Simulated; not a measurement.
# InSb: stress in a strained cell

Aim: deform InSb (zz strain of +2 %) and compute stress, forces and field gradients with LAPW, PAW and all-electron datasets made for the crystal.

Program: an electronic-structure code. Level of theory: DFT PBE, scalar-relativistic. These are calculated values, not measurements.

**1. Starting point**

Symmetry: Pmmn, No. 59, orthorhombic system. Conventional cell: a = 5.357 Å, b = 5.712 Å, c = 3.063 Å, α = 90.00°, β = 90.00°, γ = 90.00°. In (site symmetry mm2) has 4 Sb at 2.73 to 2.90 Å and 2 In at 3.06 Å as nearest neighbours. Around Sb (site symmetry mm2) lie 4 In at 2.73 to 2.90 Å and 2 Sb at 3.06 Å.

Structure file:

```cif
data_structure
_symmetry_space_group_name_H-M 'P 1'
_symmetry_Int_Tables_number 1
_cell_length_a 5.3570
_cell_length_b 5.7120
_cell_length_c 3.0630
_cell_angle_alpha 90.000
_cell_angle_beta 90.000
_cell_angle_gamma 90.000
_cell_volume 93.73
loop_
_atom_site_label
_atom_site_type_symbol
_atom_site_fract_x
_atom_site_fract_y
_atom_site_fract_z
_atom_site_occupancy
In1 In 0.00000 0.00000 0.00000 1
In2 In 0.50000 0.50000 0.00000 1
Sb1 Sb 0.50000 0.00000 0.83500 1
Sb2 Sb 0.00000 0.50000 0.16500 1
```

Atoms are numbered in the order of the input: In1, In2, Sb3, Sb4.

**2. After the deformation**

Space group Pmmn before, Pmmn after.

**3. All-electron LAPW**

input.yaml reads:

```yaml
crystal:
  lattice:
    - [5.357, 0.0, 0.0]
    - [0.0, 5.712, 0.0]
    - [0.0, 0.0, 3.12426]
  atoms:
    - { symbol: In, position: [0.0, 0.0, 0.0] }
    - { symbol: In, position: [0.5, 0.5, 0.0] }
    - { symbol: Sb, position: [0.5, 0.0, 0.835] }
    - { symbol: Sb, position: [0.0, 0.5, 0.165] }
kpoints:
  mp_grid: { grid: [6, 6, 11] }
  band_path:
    path:
      - [0.0, 0.0, 0.0]
      - [0.5, 0.0, 0.0]
      - [0.5, 0.5, 0.0]
      - [0.0, 0.5, 0.0]
      - [0.0, 0.0, 0.0]
      - [0.0, 0.0, 0.5]
      - [0.5, 0.0, 0.5]
      - [0.5, 0.5, 0.5]
      - [0.0, 0.5, 0.5]
    npoints: 5
scf:
  occupations: { method: fermi_dirac, width: 0.08 }
hamiltonian:
  xc: pbe
  pseudopotentials: { kind: all_electron, lapw: { basis_error: 0.001 } }
output:
  forces: true
  stress: true
  eigenvalues: true
```

On the command line:

```console
$ dft run input.yaml --threads 1 --pin off --max-ram 4096MiB --backend cpu --events-out ev --progress --plain --runs-dir out
```

Standard output (excerpt; [...] marks lines left out):

```text
LAPW: plane waves up to 8.467 Å⁻¹, error target 1.0e-3 eV per atom; small_component_spin mean_spin; In in spheres of 1.368 Å, 21 of its electrons in bands, Dirac shells []; Sb in spheres of 1.359 Å, 23 of its electrons in bands, Dirac shells []
[...]
Pseudopotentials: kind: all_electron
Pseudopotential: In, LAPW, valence charge 21, Koelling and Harmon's equation, gaussian nucleus
Pseudopotential: Sb, LAPW, valence charge 23, Koelling and Harmon's equation, gaussian nucleus
Functional definition: PBE
[...]
Crystal: 4 atoms, lattice volume = 95.600 Å³
Basis set: ecut = 273.1300779353086 eV, 993 PW (Γ), exchange–correlation at level 2
Bands: 53, of which v1, the nominal top of the filled ones, is band 44 counted from 1 (43 counted from 0)
Symmetry: 8 space group operations
Space group: Pmmn (ITA 59), of the structure as read, at distance tolerance 4.6e-5 Å
k-points: 96 of 396
[...]
SCF iter   1: F=—  HF=-672827.281640 eV  |F-HF|=—  |Δ(HF+E_count)|=         —  Δρ=1.51e-2  dr2=2.64e-1  ethr=2.98e-4  ⟨swp⟩=3.0  Hψ=33083  notcnv=0
[...]
SCF iter   9: F=-672827.155969 eV  HF=-672827.155969 eV  |F-HF|=5.59e-8  |Δ(HF+E_count)|=   1.44e-7  Δρ=9.20e-6  dr2=9.36e-8  ethr=4.13e-10  ⟨swp⟩=2.0  Hψ=14254  notcnv=0
[...]
NSCF: frozen V_eff on 41 k-points
SCF converged after 9 iterations
Free energy (F): -672827.155969 eV
[...]
E sigma→0 (E₀):  -672827.138268 eV
Entropy (-TS):   -0.035402 eV (-8.850 meV/atom)
Fermi energy:    15.997890 eV
[...]
--- Forces (eV/Å), atoms counted from 1 ---
  atom   1  In     0.00000000     0.00000000     0.29354689
  atom   2  In     0.00000000    -0.00000000    -0.29354689
  atom   3  Sb     0.00000000    -0.00000000    -0.80130173
  atom   4  Sb     0.00000000     0.00000000     0.80130173
[...]
--- Stress (GPa, compression-positive) ---
       28.578737      -0.000000       0.000000
       -0.000000      13.174385       0.000000
        0.000000       0.000000       6.340839
  P = ⅓ Tr σ = 16.0313 GPa (160.313 kbar)
--- Band table (eV; the first three rows and the last of 96) ---
[...]
```

Wall time 2.1 min (1 thread of Arm Neoverse V2, shared host); peak memory 0.98 GiB.

In short: pressure 16.03 GPa; no gap; largest force 0.801 eV/Å.

**4. PAW on the default files**

input.yaml reads:

```yaml
crystal:
  lattice:
    - [5.357, 0.0, 0.0]
    - [0.0, 5.712, 0.0]
    - [0.0, 0.0, 3.12426]
  atoms:
    - { symbol: In, position: [0.0, 0.0, 0.0] }
    - { symbol: In, position: [0.5, 0.5, 0.0] }
    - { symbol: Sb, position: [0.5, 0.0, 0.835] }
    - { symbol: Sb, position: [0.0, 0.5, 0.165] }
kpoints:
  mp_grid: { grid: [6, 6, 11] }
scf:
  occupations: { method: fermi_dirac, width: 0.08 }
hamiltonian:
  xc: pbe
  pseudopotentials: { kind: paw }
output:
  forces: true
  stress: true
  eigenvalues: true
  efg: { contact_densities: true }
  write_density: true
  write_potential: true
  elf: true
  volumetric_format: npy
```

On the command line:

```console
$ dft run input.yaml --threads 1 --pin off --max-ram 4096MiB --backend cpu --events-out ev --progress --plain --runs-dir out
```

Standard output:

```text
In, Sb: output.efg is read without spin–orbit coupling, which moves field gradients at and beside such atoms by some per cent and up to a factor of two; PAW files take it under magnetization.noncollinear and magnetization.spin_orbit
Engine: dft
Pseudopotentials: kind: paw
Pseudopotential: In, paw, valence charge 13, recommended cutoff 420 eV (normal)
Pseudopotential: Sb, paw, valence charge 15, recommended cutoff 420 eV (normal)
[... 1 set-up line as earlier in the session ...]
  parameter kappa = 0.804
  parameter beta = 0.06672455060314922
  exchange = pbe_x(kappa = kappa, mu = beta*pi^2/3)
  correlation = pbe_c(beta = beta)
Crystal: 4 atoms, lattice volume = 95.600 Å³
Basis set: ecut = 420 eV, 1873 PW (Γ), exchange–correlation on 72×80×48 points (8 copies of the dense FFT grid, shifted against one another)
Bands: 34, of which v1, the nominal top of the filled ones, is band 28 counted from 1 (27 counted from 0)
[... 2 set-up lines as earlier in the session ...]
k-points: 96 of 396
Non-local potential: In, projectors of the file, l = 0: 2, l = 1: 2, l = 2: 2, l = 3: 2
Non-local potential: Sb, projectors of the file, l = 0: 2, l = 1: 2, l = 2: 2, l = 3: 2
PAW form: soft (Blöchl's): semilocal exchange-correlation on the pseudo side does not see the compensation charge
PAW one-centre angular grid: In, 590 points (default); XC on 64 Gauss nodes
PAW one-centre angular grid: Sb, 590 points (default); XC on 64 Gauss nodes
Initial density: superposition of atomic densities (neutral atoms: chi_scale 0, normalization atom), corrected by the library's trained network
Initial wavefunctions: pseudopotential atomic-orbital guess
Functional: x = pbe(κ = 0.804, μ = 0.2195149727645171), c = pbe(β = 0.06672455060314922)
SCF iter   1: F=—  HF=-24163.499014 eV  |F-HF|=—  |Δ(HF+E_count)|=         —  Δρ=1.45e-3  dr2=2.00e-3  ethr=1.77e-3  ⟨swp⟩=7.1  Hψ=15028  notcnv=0
preconditioner: auto → Kerker (q_TF=auto, 2.496 Å⁻¹)  [metal: Δε(μ)=0.032 eV  Ē_g=13.881 eV  σ=0.080 eV  W_gap=0.10  n_scr=26 (ndim 8)  ℏωp=22.8 eV  f_vac=0.000  D(μ)=1.74/eV (n_scr^D=8)]
SCF iter   2: F=—  HF=-24163.497319 eV  |F-HF|=—  |Δ(HF+E_count)|=   1.69e-3  Δρ=1.01e-3  dr2=1.02e-3  ethr=3.56e-6  ⟨swp⟩=2.0  Hψ=6659  notcnv=0
SCF iter   3: F=—  HF=-24163.497263 eV  |F-HF|=—  |Δ(HF+E_count)|=   5.58e-5  Δρ=4.03e-4  dr2=2.00e-4  ethr=1.82e-6  ⟨swp⟩=2.3  Hψ=5680  notcnv=0
SCF iter   4: F=—  HF=-24163.497248 eV  |F-HF|=—  |Δ(HF+E_count)|=   1.49e-5  Δρ=2.02e-4  dr2=2.72e-5  ethr=3.57e-7  ⟨swp⟩=2.0  Hψ=3980  notcnv=0
SCF iter   5: F=—  HF=-24163.497225 eV  |F-HF|=—  |Δ(HF+E_count)|=   2.37e-5  Δρ=5.76e-5  dr2=3.00e-6  ethr=4.85e-8  ⟨swp⟩=2.0  Hψ=5836  notcnv=0
SCF iter   6: F=—  HF=-24163.497224 eV  |F-HF|=—  |Δ(HF+E_count)|=   8.97e-7  Δρ=1.37e-5  dr2=1.60e-7  ethr=5.36e-9  ⟨swp⟩=2.0  Hψ=5900  notcnv=0
SCF iter   7: F=-24163.497224 eV  HF=-24163.497224 eV  |F-HF|=9.09e-10  |Δ(HF+E_count)|=   4.62e-8  Δρ=2.46e-6  dr2=8.28e-9  ethr=1.79e-10  ⟨swp⟩=9.8  Hψ=20801  notcnv=0
SCF 1 converged in 7 iterations: F = -24163.497224 eV  dr2 = 8.28e-9
SCF converged after 7 iterations
Free energy (F): -24163.497224 eV
Harris-Foulkes:  -24163.497224 eV  (|F-HF|=9.09e-10)
Internal energy: -24163.461810 eV  (E = F + TS)
E sigma→0 (E₀):  -24163.479517 eV
Entropy (-TS):   -0.035413 eV (-8.853 meV/atom)
Fermi energy:    12.530707 eV
--- Per-component energies (eV) ---
  E_band       = -260.436082
  E_kinetic    = 909.346911
  E_local      = -4932.344076  (includes V_loc(G=0)·N_el)
  E_nonlocal   = 1459.366705
  E_hartree    = 2147.775036
  E_xc         = -713.374705
  E_vxc        = -398.944554  (∫ρ·V_xc dr)
  E_paw        = -17459.100515  (= ΣΔE_a)
  E_vpaw       = -1593.412346  (= ΣTr[D̂ρ^β])
  E_aug_tail   = 0.000048  (compensation charges beyond the density's cutoff)
  E_ewald      = -5575.131215
  E_smearing   = -0.035413  (= −TS)
  E_closure    = -0.000000  (closes the sum)
  Σ components = -24163.497224   (vs F -24163.497224, Δ=0.00e0)
--- Forces (eV/Å), atoms counted from 1 ---
  atom   1  In     0.00000000     0.00000000     0.29391436
  atom   2  In     0.00000000     0.00000000    -0.29391436
  atom   3  Sb     0.00000000    -0.00000000    -0.80101860
  atom   4  Sb     0.00000000     0.00000000     0.80101860
  max |Σ_I F_I| component: 1.11e-16 eV/Å
--- Stress (GPa, compression-positive) ---
       28.587504      -0.000000      -0.000000
       -0.000000      13.159068       0.000000
       -0.000000       0.000000       6.331570
  P = ⅓ Tr σ = 16.0260 GPa (160.260 kbar)
--- PAW observables at the nuclei: V_zz in 10²¹ V/m², potentials from the cell's mean, atoms counted from 1 ---
  atom   1  In V_zz =    -8.114158   η = 0.8805   by run symmetry: allowed
            electrostatic potential = -7942.678536 V   contact ρ = 1133051.878061 e/Å³
  atom   2  In V_zz =    -8.114158   η = 0.8805   by run symmetry: allowed
            electrostatic potential = -7942.678536 V   contact ρ = 1133051.878061 e/Å³
  atom   3  Sb V_zz =   +15.570038   η = 0.0044   by run symmetry: allowed
            electrostatic potential = -8413.391968 V   contact ρ = 1350099.690680 e/Å³
  atom   4  Sb V_zz =   +15.570038   η = 0.0044   by run symmetry: allowed
            electrostatic potential = -8413.391968 V   contact ρ = 1350099.690680 e/Å³
--- Band table (eV; the first three rows and the last of 96) ---
  k-point 0: bands = ["-16.6827", "-16.6811", "-16.5914", "-16.5868", "-16.5718", "-16.5705", "-16.5681", "-16.5501", "-16.5427", "-16.5412", "-2.7454", "-2.6994", "-2.5640", "-2.4025", "-2.3748", "-2.2498", "-2.2324", "-2.2143", "-2.1887", "-2.1677", "-0.0299", "3.0226", "6.8029", "6.8655", "6.8965", "9.7087", "10.0563", "10.4460", "15.7060", "16.4048", "16.4350", "18.9646", "19.5541", "21.3188"]
  k-point 1: bands = ["-16.6716", "-16.6700", "-16.5900", "-16.5857", "-16.5756", "-16.5744", "-16.5675", "-16.5499", "-16.5464", "-16.5450", "-2.7329", "-2.6670", "-2.5257", "-2.3997", "-2.3708", "-2.2518", "-2.2483", "-2.2314", "-2.2076", "-2.1840", "0.1009", "3.1254", "6.9335", "6.9875", "7.0270", "9.8290", "10.1639", "10.5628", "14.2917", "15.8081", "16.2125", "18.9935", "20.3267", "20.4596"]
  k-point 2: bands = ["-16.6432", "-16.6419", "-16.5859", "-16.5848", "-16.5843", "-16.5812", "-16.5660", "-16.5565", "-16.5553", "-16.5494", "-2.7007", "-2.5823", "-2.4213", "-2.3920", "-2.3588", "-2.3030", "-2.2770", "-2.2576", "-2.2441", "-2.2275", "0.4905", "3.4313", "7.3121", "7.3587", "7.4041", "10.1697", "10.4775", "10.8920", "11.9725", "14.1870", "16.1154", "18.1440", "18.4878", "19.1312"]
  k-point 95: bands = ["-16.6196", "-16.6196", "-16.5922", "-16.5922", "-16.5888", "-16.5888", "-16.5541", "-16.5541", "-16.5186", "-16.5186", "-2.4733", "-2.4733", "-2.4535", "-2.4535", "-2.3714", "-2.3714", "-2.3331", "-2.3331", "-2.1177", "-2.1177", "3.8416", "3.8416", "6.9737", "6.9737", "8.2926", "8.2926", "9.8085", "9.8085", "15.0562", "15.0562", "16.5614", "16.5614", "17.5130", "17.5130"]
```

Run time: 22 s. Hardware: 1 thread of Arm Neoverse V2, shared host; peak memory 0.56 GiB.

This run gives: pressure 16.03 GPa; no gap; largest force 0.801 eV/Å; Vzz In1 -8.11 (η = 0.88), Sb3 15.57 (η = 0.00) (10²¹ V/m²).

Density in a lattice plane of the grid's cell (edges 5.36 and 3.12 Å, at 0.000 of the third edge), which holds In and Sb.

Ten even steps from ' ' (0.10 e/Å³) to '@' (20.74 e/Å³):
```
==--::              ::++##++::              ::--
::....            ..--##@@##--..            ....
                    ::++**++::                  
                      ..::..                    
                                                
                                                
                                                
                                                
                                                
::....                                      ....
==--::                                      ::--
**++::..              ..::..              ..::++
```
Columns run along the first of these edges and rows up along the second, over one cell in 24 and 12 even steps from the bottom left corner. Atoms in the plane (fractional): In at (0.00, 0.00), Sb at (0.50, 0.84).

ELF in the same plane.

Ten even steps from ' ' (0.00) to '@' (0.54):
```
    ..--==++@@@@##==..      ..==##@@@@++==--..  
..::--====**@@%%**--          --**%%@@**====--::
==++++==++##@@%%##==..      ..==##%%@@##++==++++
========++##@@@@##**==::..::==**##@@@@##++======
++++++++++**##%%%%##**++++++**##%%%%##**++++++++
**++++++======**%%%%##########%%%%**======++++++
++++++====----==++##%%@@@@@@%%##++==----====++++
==========------==**##%%%%%%##**==------========
==++++========++**##%%%%%%%%%%##**++========++++
..::--======**##%%####******####%%##**======--::
    ..--==++##@@%%****++++++****%%@@##++==--..  
      --==++%%@@##**--......--**##@@%%++==--    
```
Columns run along the first of these edges and rows up along the second, over one cell in 24 and 12 even steps from the bottom left corner. Atoms in the plane (fractional): In at (0.00, 0.00), Sb at (0.50, 0.84).

Both are smooth fields of the valence electrons: close to the nuclei they are not physical.

Outside the cores ELF peaks at 0.58 on the Sb–In line, 1.3 Å from Sb; 0.56 beside Sb, off the lines to its neighbours, 1.3 Å from Sb; 0.54 between the atoms, 1.4 Å from Sb.

**5. All-electron PAW on datasets made for the crystal**

Edit input.yaml of step 4 so:

```diff
@@ -16,3 +16,3 @@
   xc: pbe
-  pseudopotentials: { kind: paw }
+  pseudopotentials: { kind: all_electron, datasets: crystal }
 output:
@@ -22,5 +22 @@
   efg: { contact_densities: true }
-  write_density: true
-  write_potential: true
-  elf: true
-  volumetric_format: npy
```

On the command line:

```console
$ dft run input.yaml --threads 1 --pin off --max-ram 4096MiB --backend cpu --events-out ev --progress --plain --runs-dir out
```

Standard output (excerpt; [...] marks lines left out):

```text
[...]
band count auto-derived: 24 (N_el = 36.0; filled up to band 18; 22 by the electrons, moments and atoms)
In, Sb: output.efg is read without spin–orbit coupling, which moves field gradients at and beside such atoms by some per cent and up to a factor of two; PAW files take it under magnetization.noncollinear and magnetization.spin_orbit
[...]
[... 1 set-up line as earlier in the session ...]
Pseudopotential: In, paw, valence charge 21, recommended cutoff 240 eV (normal), Koelling and Harmon's equation, gaussian nucleus
Pseudopotential: Sb, paw, valence charge 15, recommended cutoff 240 eV (normal), Koelling and Harmon's equation, gaussian nucleus
[... 1 set-up line as earlier in the session ...]
[...]
Crystal: 4 atoms, lattice volume = 95.600 Å³
Basis set: ecut = 240 eV, 793 PW (Γ), exchange–correlation on 60×60×32 points (8 copies of the dense FFT grid, shifted against one another)
[...]
       -0.000000      13.173260       0.000000
       -0.000000       0.000000       6.337559
  P = ⅓ Tr σ = 16.0312 GPa (160.312 kbar)
  It holds what live shells' own plane waves past their cutoff add
--- PAW observables at the nuclei: V_zz in 10²¹ V/m², potentials from the cell's mean, atoms counted from 1 ---
  atom   1  In V_zz =    -8.058303   η = 0.8918   by run symmetry: allowed
            electrostatic potential = -7942.574713 V   contact ρ = 1132992.952527 e/Å³
  atom   2  In V_zz =    -8.058303   η = 0.8918   by run symmetry: allowed
            electrostatic potential = -7942.574713 V   contact ρ = 1132992.952527 e/Å³
  atom   3  Sb V_zz =   +15.688151   η = 0.0023   by run symmetry: allowed
            electrostatic potential = -8413.305715 V   contact ρ = 1349984.720156 e/Å³
  atom   4  Sb V_zz =   +15.688151   η = 0.0023   by run symmetry: allowed
            electrostatic potential = -8413.305715 V   contact ρ = 1349984.720156 e/Å³
--- Band table (eV; the first three rows and the last of 96) ---
[... band rows left out ...]
[...]
```

It took 26 s on 1 thread of Arm Neoverse V2, shared host; peak memory 0.86 GiB.

In short: pressure 16.03 GPa; no gap; largest force 0.802 eV/Å; Vzz In1 -8.06 (η = 0.89), Sb3 15.69 (η = 0.00) (10²¹ V/m²).

**6. Stress and forces compared**

Stress (GPa, compression positive):

```csv
method,xx,yy,zz,yz,xz,xy
LAPW,28.58,13.17,6.34,0.00,0.00,0.00
PAW,28.59,13.16,6.33,0.00,0.00,0.00
crystal datasets,28.58,13.17,6.34,0.00,0.00,0.00
```

Forces (eV/Å):

```csv
atom,LAPW x,LAPW y,LAPW z,PAW x,PAW y,PAW z,crystal datasets x,crystal datasets y,crystal datasets z
In1,0.000,0.000,0.294,0.000,0.000,0.294,0.000,0.000,0.294
In2,0.000,0.000,-0.294,0.000,0.000,-0.294,0.000,0.000,-0.294
Sb3,0.000,0.000,-0.801,0.000,0.000,-0.801,0.000,0.000,-0.802
Sb4,0.000,0.000,0.801,0.000,0.000,0.801,0.000,0.000,0.802
```

| method | pressure (GPa) | largest force (eV/Å) | Vzz In1 (10²¹ V/m²) | Vzz Sb3 (10²¹ V/m²) | SCF cycles, all passes |
| --- | --- | --- | --- | --- | --- |
| LAPW | 16.03 | 0.801 | – | – | 9 |
| PAW | 16.03 | 0.801 | -8.11 | 15.57 | 7 |
| crystal datasets | 16.03 | 0.802 | -8.06 | 15.69 | 8 |

**7. Results**

| quantity | value |
| --- | --- |
| pressure | LAPW 16.03, PAW 16.03, crystal datasets 16.03 GPa |
| largest shear or deviatoric stress (LAPW) | 12.55 GPa |

In words: The largest part of the stress beyond the pressure is 12.55 GPa in size, in the xx component; the atoms are carried along and not relaxed. No run of the undeformed cell stands beside it, so the pressure holds what the given cell had before the change. PAW: stress within 0.02 GPa of LAPW, forces within 1 meV/Å. Crystal datasets: stress within 0.01 GPa of LAPW, forces within 1 meV/Å. Spin-orbit coupling is left out, though the cell holds Sb; in elements this heavy it can shift bands and gaps by tenths of an eV.
